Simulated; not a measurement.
# GeNH₃ (singlet): PBE-QIDH, RKS PBE0, RPA-PBE over a scan of the distance Ge1–H4, cc-pVDZ, part 3 of 3

Gaussian basis; cc-pVDZ, all electrons in the functionals, frozen cores in the correlation of double hybrids and RPA. The steps go on from the part before.

**30. RPA-PBE, 2.408 Å**

in.yaml

```yaml
crystal:
  periodic: [false, false, false]
  atoms:
    - {symbol: Ge, position_ang: [0.000000, 0.021876, 0.264938]}
    - {symbol: N, position_ang: [0.000000, -0.120148, -1.432579]}
    - {symbol: H, position_ang: [0.000000, 1.300960, 1.127228]}
    - {symbol: H, position_ang: [0.000000, -2.006755, 1.562291]}
    - {symbol: H, position_ang: [0.000000, 0.798898, -1.875409]}
basis:
  gaussian: {orbitals: cc-pVDZ}
magnetization: {spin_polarized: true, initial_magnetization: 0}
hamiltonian: {xc: {name: PBE}}
correlation: {method: rpa, electrons: outside_noble_gas}
```

Command:

```
$ dft run in.yaml --threads 1 --pin off --events-out ev --progress --plain --max-ram 2393MiB
```

Log, shortened:

```text
Functional definition: PBE
  name "PBE"
  cite "Perdew, Burke & Ernzerhof, Phys. Rev. Lett. 77, 3865 (1996) doi:10.1103/PhysRevLett.77.3865"
  parent pbe
[...]
593 factors; integrals over basis functions are off by at most 1.2e-3 eV
[...]
mean field -58041.98380174 eV, -2133.0035624442 hartree, gradient 2.6e-6 eV, S^2 0.000000; 2 other end points of the search recorded, 0 dependent functions left out
15 core orbitals not correlated: weight in the atoms' cores, before any rotation towards them, 0.993 or more for the frozen orbitals, at most 0.006 for the correlated occupied ones
reference -57996.08228696 eV, -2131.3167128892 hartree; 6, 6 occupied and 35, 35 virtual orbitals, 593 factors
Total energy: -58009.37328344 eV, -2131.8051480009 hartree
```

It took 2.5 s on 1 thread of Arm Neoverse V2, shared host.

From the report: ⟨S²⟩ of the determinant 0.000 (pure singlet: 0.00).

From 1.529 Å: +50.9 kcal/mol.

**31. RPA-PBE, 2.853 Å**

in.yaml

```yaml
crystal:
  periodic: [false, false, false]
  atoms:
    - {symbol: Ge, position_ang: [0.000000, 0.026090, 0.262243]}
    - {symbol: N, position_ang: [0.000000, -0.115934, -1.435274]}
    - {symbol: H, position_ang: [0.000000, 1.305174, 1.124533]}
    - {symbol: H, position_ang: [0.000000, -2.377433, 1.799348]}
    - {symbol: H, position_ang: [0.000000, 0.803112, -1.878104]}
basis:
  gaussian: {orbitals: cc-pVDZ}
magnetization: {spin_polarized: true, initial_magnetization: 0}
hamiltonian: {xc: {name: PBE}}
correlation: {method: rpa, electrons: outside_noble_gas}
```

Same command.

Log, shortened:

```text
Functional definition: PBE
  name "PBE"
  cite "Perdew, Burke & Ernzerhof, Phys. Rev. Lett. 77, 3865 (1996) doi:10.1103/PhysRevLett.77.3865"
  parent pbe
[...]
594 factors; integrals over basis functions are off by at most 1.2e-3 eV
[...]
mean field -58040.99807564 eV, -2132.9673376783 hartree, gradient 1.4e-6 eV, S^2 0.423090; 3 other end points of the search recorded, 0 dependent functions left out
15 core orbitals not correlated: weight in the atoms' cores, before any rotation towards them, 0.993 or more for the frozen orbitals, at most 0.006 for the correlated occupied ones
reference -57995.52714391 eV, -2131.2963117584 hartree; 6, 6 occupied and 35, 35 virtual orbitals, 594 factors
Total energy: -58008.30551664 eV, -2131.7659082948 hartree
```

Wall time 3.4 s (1 thread of Arm Neoverse V2, shared host).

From the report: ⟨S²⟩ of the determinant 0.423 (pure singlet: 0.00).

From 1.529 Å: +75.5 kcal/mol.

**32. RPA-PBE, 3.410 Å**

in.yaml

```yaml
crystal:
  periodic: [false, false, false]
  atoms:
    - {symbol: Ge, position_ang: [0.000000, 0.031364, 0.258870]}
    - {symbol: N, position_ang: [0.000000, -0.110660, -1.438647]}
    - {symbol: H, position_ang: [0.000000, 1.310448, 1.121160]}
    - {symbol: H, position_ang: [0.000000, -2.841405, 2.096068]}
    - {symbol: H, position_ang: [0.000000, 0.808386, -1.881477]}
basis:
  gaussian: {orbitals: cc-pVDZ}
magnetization: {spin_polarized: true, initial_magnetization: 0}
hamiltonian: {xc: {name: PBE}}
correlation: {method: rpa, electrons: outside_noble_gas}
```

The command is unchanged.

Log, shortened:

```text
Functional definition: PBE
  name "PBE"
  cite "Perdew, Burke & Ernzerhof, Phys. Rev. Lett. 77, 3865 (1996) doi:10.1103/PhysRevLett.77.3865"
  parent pbe
[...]
595 factors; integrals over basis functions are off by at most 1.2e-3 eV
[...]
mean field -58040.61537784 eV, -2132.9532737935 hartree, gradient 3.1e-6 eV, S^2 0.909372; 7 other end points of the search recorded, 0 dependent functions left out
15 core orbitals not correlated: weight in the atoms' cores, before any rotation towards them, 0.992 or more for the frozen orbitals, at most 0.007 for the correlated occupied ones
reference -57995.95338388 eV, -2131.3119757885 hartree; 6, 6 occupied and 35, 35 virtual orbitals, 595 factors
Total energy: -58007.98609484 eV, -2131.7541697602 hartree
```

It took 7.5 s on 1 thread of Arm Neoverse V2, shared host.

From the report: ⟨S²⟩ of the determinant 0.909 (pure singlet: 0.00). The determinant is far from a pure spin state, so its energy mixes those of several spin states (harmless only where they are near-degenerate, as at dissociation).

From 1.529 Å: +82.9 kcal/mol.

**33. RPA-PBE, 4.203 Å**

in.yaml

```yaml
crystal:
  periodic: [false, false, false]
  atoms:
    - {symbol: Ge, position_ang: [0.000000, 0.038873, 0.254068]}
    - {symbol: N, position_ang: [0.000000, -0.103151, -1.443449]}
    - {symbol: H, position_ang: [0.000000, 1.317957, 1.116358]}
    - {symbol: H, position_ang: [0.000000, -3.501962, 2.518509]}
    - {symbol: H, position_ang: [0.000000, 0.815895, -1.886279]}
basis:
  gaussian: {orbitals: cc-pVDZ}
magnetization: {spin_polarized: true, initial_magnetization: 0}
hamiltonian: {xc: {name: PBE}}
correlation: {method: rpa, electrons: outside_noble_gas}
```

Same command.

Log, shortened:

```text
Functional definition: PBE
  name "PBE"
  cite "Perdew, Burke & Ernzerhof, Phys. Rev. Lett. 77, 3865 (1996) doi:10.1103/PhysRevLett.77.3865"
  parent pbe
[...]
595 factors; integrals over basis functions are off by at most 1.2e-3 eV
[...]
mean field -58040.52784387 eV, -2132.9500569793 hartree, gradient 1.4e-6 eV, S^2 0.998095; 7 other end points of the search recorded, 0 dependent functions left out
15 core orbitals not correlated: weight in the atoms' cores, before any rotation towards them, 0.992 or more for the frozen orbitals, at most 0.007 for the correlated occupied ones
reference -57996.00166014 eV, -2131.3137499083 hartree; 6, 6 occupied and 35, 35 virtual orbitals, 595 factors
Total energy: -58007.96643177 eV, -2131.7534471557 hartree
```

Wall time 8 s (1 thread of Arm Neoverse V2, shared host).

From the report: ⟨S²⟩ of the determinant 0.998 (pure singlet: 0.00). The determinant is far from a pure spin state, so its energy mixes those of several spin states (harmless only where they are near-degenerate, as at dissociation).

From 1.529 Å: +83.3 kcal/mol.

**34. RPA-PBE, 5.203 Å**

in.yaml

```yaml
crystal:
  periodic: [false, false, false]
  atoms:
    - {symbol: Ge, position_ang: [0.000000, 0.048343, 0.248012]}
    - {symbol: N, position_ang: [0.000000, -0.093681, -1.449505]}
    - {symbol: H, position_ang: [0.000000, 1.327427, 1.110302]}
    - {symbol: H, position_ang: [0.000000, -4.334947, 3.051220]}
    - {symbol: H, position_ang: [0.000000, 0.825365, -1.892335]}
basis:
  gaussian: {orbitals: cc-pVDZ}
magnetization: {spin_polarized: true, initial_magnetization: 0}
hamiltonian: {xc: {name: PBE}}
correlation: {method: rpa, electrons: outside_noble_gas}
```

Launched as before.

Log, shortened:

```text
Functional definition: PBE
  name "PBE"
  cite "Perdew, Burke & Ernzerhof, Phys. Rev. Lett. 77, 3865 (1996) doi:10.1103/PhysRevLett.77.3865"
  parent pbe
[...]
594 factors; integrals over basis functions are off by at most 1.2e-3 eV
[...]
mean field -58040.51438807 eV, -2132.9495624881 hartree, gradient 4.0e-6 eV, S^2 1.006935; 7 other end points of the search recorded, 0 dependent functions left out
15 core orbitals not correlated: weight in the atoms' cores, before any rotation towards them, 0.992 or more for the frozen orbitals, at most 0.007 for the correlated occupied ones
reference -57996.00794936 eV, -2131.3139810328 hartree; 6, 6 occupied and 35, 35 virtual orbitals, 594 factors
Total energy: -58007.96742082 eV, -2131.7534835028 hartree
```

Run time: 9.5 s. Hardware: 1 thread of Arm Neoverse V2, shared host.

From the report: ⟨S²⟩ of the determinant 1.007 (pure singlet: 0.00). The determinant is far from a pure spin state, so its energy mixes those of several spin states (harmless only where they are near-degenerate, as at dissociation).

From 1.529 Å: +83.3 kcal/mol.

**35. The comparison**

No level is safe as a reference over these points; UCCSD(T) serves as a yardstick only. It comes from earlier runs at the same points. Energies in kcal/mol, counted from 1.529 Å; blanks weren't run or aren't comparable.

```
   level  1.232 Å  1.361 Å  1.529 Å  1.706 Å  1.846 Å  2.138 Å  2.408 Å  2.853 Å  3.410 Å  4.203 Å  5.203 Å
UCCSD(T)     31.3      8.1      0.0      4.6     12.8     35.1     51.9     72.8     82.5     84.0     84.1
PBE-QIDH     29.3      7.6      0.0      5.2     14.1     37.3     61.8     78.7     83.8     85.1     85.2
RKS PBE0     28.9      7.7      0.0      4.8     13.1     34.8     54.7     82.0    105.5    124.0    133.8
 RPA-PBE     31.0      8.6      0.0      4.2     12.1     32.7     50.9     75.5     82.9     83.3     83.3
```

Largest miss and mean time a point (UCCSD(T) took 18 s a point; shared hosts):

```
   level  largest miss (kcal/mol)    where  time a point
PBE-QIDH                     +9.9  2.408 Å         7.5 s
RKS PBE0                    +49.7  5.203 Å         1.1 s
 RPA-PBE                     +2.7  2.853 Å         4.1 s
```

**36. Summary of results**

This closing draws on all 3 parts.

| quantity | value |
| --- | --- |
| span of the UCCSD(T) curve | 84.1 kcal/mol |
| largest miss, PBE-QIDH | +9.9 kcal/mol (2.408 Å) |
| largest miss, RKS PBE0 | +49.7 kcal/mol (5.203 Å) |
| largest miss, RPA-PBE | +2.7 kcal/mol (2.853 Å) |

Of the functionals, RPA-PBE keep the smallest largest miss at the points compared (at most 2.7 kcal/mol) and RKS PBE0 strays most (49.7 kcal/mol, at 5.203 Å). PBE-QIDH, RPA-PBE clearly break the spin symmetry at some points (⟨S²⟩ up to 1.23 above the pure value), so energy there is bought with a mixed spin. Functionals and the yardstick converge differently with the basis, so part of each miss in cc-pVDZ is the basis. The yardstick itself may be off where one determinant is a poor start.
